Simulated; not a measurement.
# PIr2: response to strain

Aim: deform PIr2 (equal xx and yy strain of +1 %) and compute stress, forces and field gradients with LAPW, PAW and all-electron datasets made for the crystal.

Program: an electronic-structure code. Level of theory: DFT LDA, scalar-relativistic. These are calculated values, not measurements.

## (1) Starting point

It takes space group Fm-3m (No. 225, cubic). The conventional cell has a = 5.535 Å, b = 5.535 Å, c = 5.535 Å, α = 90.00°, β = 90.00°, γ = 90.00°. P (site symmetry m-3m) is surrounded by 8 Ir at 2.40 Å. Ir (site symmetry -43m) is surrounded by 4 P at 2.40 Å.

Coordinates:

```
P Ir
1.0
     0.00000    2.76750    2.76750
     2.76750    0.00000    2.76750
     2.76750    2.76750    0.00000
P Ir
1 2
Direct
  0.00000 0.00000 0.00000
  0.25000 0.25000 0.25000
  0.75000 0.75000 0.75000
```

Atoms are numbered in the order of the input: P1, Ir2, Ir3.

## (2) The deformed structure

Space group Fm-3m before, I4/mmm after.

## (3) All-electron LAPW

input.yaml reads:

```yaml
crystal:
  lattice:
    - [0.0, 2.795175, 2.7675]
    - [2.795175, 0.0, 2.7675]
    - [2.795175, 2.795175, 0.0]
  atoms:
    - { symbol: P, position: [0.0, 0.0, 0.0] }
    - { symbol: Ir, position: [0.25, 0.25, 0.25] }
    - { symbol: Ir, position: [0.75, 0.75, 0.75] }
kpoints:
  mp_grid: { grid: [11, 11, 11] }
  band_path:
    path:
      - [0.0, 0.0, 0.0]
      - [0.0, 0.5, 0.5]
      - [0.25, 0.75, 0.5]
      - [0.0, 0.5, 0.0]
      - [0.0, 0.0, 0.0]
      - [0.5, 0.5, 0.0]
      - [0.3775125, 0.6224875, 0.0]
      - [-0.3775125, 0.3775125, 0.0]
      - [0.0, 0.0, 0.0]
    npoints: 5
scf:
  occupations: { method: fermi_dirac, width: 0.05 }
hamiltonian:
  xc: lda
  pseudopotentials: { kind: all_electron, lapw: { basis_error: 0.001 } }
output:
  forces: true
  stress: true
  eigenvalues: true
```

On the command line:

```console
$ dft run input.yaml --threads 1 --pin off --max-ram 4096MiB --backend cpu --events-out ev --progress --plain --runs-dir out
```

The log of the run, cut to the lines that bear on the results:

```text
LAPW: plane waves up to 8.616 Å⁻¹, error target 1.0e-3 eV per atom; small_component_spin mean_spin; P in spheres of 1.055 Å, 13 of its electrons in bands, Dirac shells []; Ir in spheres of 1.357 Å, 41 of its electrons in bands, Dirac shells []
[...]
Pseudopotentials: kind: all_electron
Pseudopotential: P, LAPW, valence charge 13, Koelling and Harmon's equation, gaussian nucleus
Pseudopotential: Ir, LAPW, valence charge 41, Koelling and Harmon's equation, gaussian nucleus
Functional definition: SPW92
[...]
Crystal: 3 atoms, lattice volume = 43.245 Å³
Basis set: ecut = 282.83326510965514 eV, 459 PW (Γ), exchange–correlation at level 2
Bands: 57, of which v1, the nominal top of the filled ones, is band 48 counted from 1 (47 counted from 0)
Symmetry: 16 space group operations
Space group: I4/mmm (ITA 139), of the structure as read, at distance tolerance 3.5e-5 Å
k-points: 126 of 1331
[...]
SCF iter   1: F=—  HF=-978789.295134 eV  |F-HF|=—  |Δ(HF+E_count)|=         —  Δρ=2.78e-2  dr2=2.52e-1  ethr=2.65e-4  ⟨swp⟩=2.8  Hψ=45374  notcnv=0
[...]
the basis was enlarged: its passes take 758.7 KiB over the memory plan, 1 of 1 planned eigensolver slots
[...]
SCF iter  10: F=-978789.105686 eV  HF=-978789.105686 eV  |F-HF|=8.15e-9  |Δ(HF+E_count)|=   3.73e-9  Δρ=8.48e-6  dr2=2.32e-8  ethr=1.90e-10  ⟨swp⟩=2.5  Hψ=20688  notcnv=0
[...]
NSCF: frozen V_eff on 41 k-points
SCF converged after 10 iterations
Free energy (F): -978789.105686 eV
[...]
E sigma→0 (E₀):  -978789.102792 eV
Entropy (-TS):   -0.005788 eV (-1.929 meV/atom)
Fermi energy:    24.449119 eV
[...]
--- Forces (eV/Å), atoms counted from 1 ---
  atom   1  P      0.00000000     0.00000000     0.00000000
  atom   2  Ir    -0.00000000     0.00000000     0.00000000
  atom   3  Ir     0.00000000     0.00000000    -0.00000000
[...]
--- Stress (GPa, compression-positive) ---
      -11.822547      -0.000000       0.000000
       -0.000000     -11.822547       0.000000
        0.000000       0.000000      -7.285343
  P = ⅓ Tr σ = -10.3101 GPa (-103.101 kbar)
--- Band table (eV; the first three rows and the last of 126) ---
[...]
```

It took 95 s on 1 thread of Intel Xeon Platinum 8488C (Sapphire Rapids), shared host; peak memory 0.89 GiB.

In short: pressure -10.31 GPa; no gap.

## (4) PAW on the default files

input.yaml reads:

```yaml
crystal:
  lattice:
    - [0.0, 2.795175, 2.7675]
    - [2.795175, 0.0, 2.7675]
    - [2.795175, 2.795175, 0.0]
  atoms:
    - { symbol: P, position: [0.0, 0.0, 0.0] }
    - { symbol: Ir, position: [0.25, 0.25, 0.25] }
    - { symbol: Ir, position: [0.75, 0.75, 0.75] }
kpoints:
  mp_grid: { grid: [11, 11, 11] }
scf:
  occupations: { method: fermi_dirac, width: 0.05 }
hamiltonian:
  xc: lda
  pseudopotentials: { kind: paw }
output:
  forces: true
  stress: true
  eigenvalues: true
  efg: { contact_densities: true }
```

On the command line:

```console
$ dft run input.yaml --threads 1 --pin off --max-ram 4096MiB --backend cpu --events-out ev --progress --plain --runs-dir out
```

The log of the run, cut to the lines that bear on the results:

```text
Ir: output.efg is read without spin–orbit coupling, which moves field gradients at and beside such atoms by some per cent and up to a factor of two; PAW files take it under magnetization.noncollinear and magnetization.spin_orbit
[...]
Pseudopotentials: kind: paw
Pseudopotential: P, paw, valence charge 5, recommended cutoff 420 eV (normal)
Pseudopotential: Ir, paw, valence charge 17, recommended cutoff 420 eV (normal)
[... 1 set-up line as earlier in the session ...]
[...]
Crystal: 3 atoms, lattice volume = 43.245 Å³
Basis set: ecut = 420 eV, 869 PW (Γ)
Bands: 24, of which v1, the nominal top of the filled ones, is band 20 counted from 1 (19 counted from 0)
[... 2 set-up lines as earlier in the session ...]
k-points: 126 of 1331
[...]
  atom   2  Ir    -0.00000000    -0.00000000     0.00000000
  atom   3  Ir     0.00000000    -0.00000000    -0.00000000
[...]
--- Stress (GPa, compression-positive) ---
      -11.890275      -0.000000       0.000000
       -0.000000     -11.890275       0.000000
        0.000000       0.000000      -7.347073
  P = ⅓ Tr σ = -10.3759 GPa (-103.759 kbar)
--- PAW observables at the nuclei: V_zz in 10²¹ V/m², potentials from the cell's mean, atoms counted from 1 ---
  atom   1  P  V_zz =    -0.086377   η = 0.0000   by run symmetry: allowed
            electrostatic potential = -1507.794255 V   contact ρ = 15874.075722 e/Å³
  atom   2  Ir V_zz =    -2.694250   η = 0.0000   by run symmetry: allowed
            electrostatic potential = -15791.909337 V   contact ρ = 11123663.642577 e/Å³
  atom   3  Ir V_zz =    -2.694250   η = 0.0000   by run symmetry: allowed
            electrostatic potential = -15791.909337 V   contact ρ = 11123663.642577 e/Å³
--- Band table (eV; the first three rows and the last of 126) ---
[... band rows left out ...]
[...]
```

Wall time 5.3 s (1 thread of Intel Xeon Platinum 8488C (Sapphire Rapids), shared host); peak memory 0.49 GiB.

In short: pressure -10.38 GPa; no gap; Vzz P1 -0.09 (η = 0.00), Ir2 -2.69 (η = 0.00) (10²¹ V/m²).

## (5) Datasets made for this crystal

Changes to input.yaml since step 4:

```diff
@@ -15,3 +15,3 @@
   xc: lda
-  pseudopotentials: { kind: paw }
+  pseudopotentials: { kind: all_electron, datasets: crystal }
 output:
```

On the command line:

```console
$ dft run input.yaml --threads 1 --pin off --max-ram 4096MiB --backend cpu --events-out ev --progress --plain --runs-dir out
```

The log of the run, cut to the lines that bear on the results:

```text
[...]
band count auto-derived: 25 (N_el = 39.0; filled up to band 20; 24 by the electrons, moments and atoms)
Ir: output.efg is read without spin–orbit coupling, which moves field gradients at and beside such atoms by some per cent and up to a factor of two; PAW files take it under magnetization.noncollinear and magnetization.spin_orbit
[...]
[... 1 set-up line as earlier in the session ...]
Pseudopotential: P, paw, valence charge 13, recommended cutoff 260 eV (normal), Koelling and Harmon's equation, gaussian nucleus
Pseudopotential: Ir, paw, valence charge 17, recommended cutoff 260 eV (normal), Koelling and Harmon's equation, gaussian nucleus
[... 1 set-up line as earlier in the session ...]
[...]
Crystal: 3 atoms, lattice volume = 43.245 Å³
Basis set: ecut = 260 eV, 411 PW (Γ)
Bands: 25, of which v1, the nominal top of the filled ones, is band 20 counted from 1 (19 counted from 0)
[... 1 set-up line as earlier in the session ...]
[...]
  atom   3  Ir     0.00000000     0.00000000    -0.00000000
[...]
--- Stress (GPa, compression-positive) ---
      -11.825199      -0.000000       0.000000
       -0.000000     -11.825199       0.000000
        0.000000       0.000000      -7.287836
  P = ⅓ Tr σ = -10.3127 GPa (-103.127 kbar)
  It holds what live shells' own plane waves past their cutoff add
--- PAW observables at the nuclei: V_zz in 10²¹ V/m², potentials from the cell's mean, atoms counted from 1 ---
  atom   1  P  V_zz =    -0.082994   η = 0.0000   by run symmetry: allowed
            electrostatic potential = -1504.888859 V   contact ρ = 15886.769400 e/Å³
  atom   2  Ir V_zz =    -2.670553   η = 0.0000   by run symmetry: allowed
            electrostatic potential = -15785.404039 V   contact ρ = 11117087.495682 e/Å³
  atom   3  Ir V_zz =    -2.670553   η = 0.0000   by run symmetry: allowed
            electrostatic potential = -15785.404039 V   contact ρ = 11117087.495682 e/Å³
--- Band table (eV; the first three rows and the last of 126) ---
[... band rows left out ...]
[...]
```

Run time: 25 s. Hardware: 1 thread of Intel Xeon Platinum 8488C (Sapphire Rapids), shared host; peak memory 0.85 GiB.

Read from it: pressure -10.31 GPa; no gap; Vzz P1 -0.08 (η = 0.00), Ir2 -2.67 (η = 0.00) (10²¹ V/m²).

## (6) Side by side

Stress (GPa, compression positive):

| method | xx | yy | zz | yz | xz | xy |
| --- | --- | --- | --- | --- | --- | --- |
| LAPW | -11.82 | -11.82 | -7.29 | 0.00 | 0.00 | 0.00 |
| PAW | -11.89 | -11.89 | -7.35 | 0.00 | 0.00 | 0.00 |
| crystal datasets | -11.83 | -11.83 | -7.29 | 0.00 | 0.00 | 0.00 |

| method | pressure (GPa) | Vzz P1 (10²¹ V/m²) | Vzz Ir2 (10²¹ V/m²) | SCF cycles, by the record's count |
| --- | --- | --- | --- | --- |
| LAPW | -10.31 | – | – | 10 |
| PAW | -10.38 | -0.09 | -2.69 | 6 |
| crystal datasets | -10.31 | -0.08 | -2.67 | 10 |

## (7) Summary of results

| quantity | value |
| --- | --- |
| pressure | LAPW -10.31, PAW -10.38, crystal datasets -10.31 GPa |
| largest shear or deviatoric stress (LAPW) | 3.02 GPa |

The largest part of the stress beyond the pressure is 3.02 GPa in size, in the zz component; the atoms are carried along and not relaxed. No run of the undeformed cell stands beside it, so pressure and stress hold what the given cell had before the change, as far as its symmetry allows. PAW: stress within 0.07 GPa of LAPW. Crystal datasets: stress within 0.01 GPa of LAPW. Spin-orbit coupling is left out, though the cell holds Ir; in elements this heavy it can shift bands and gaps by tenths of an eV.
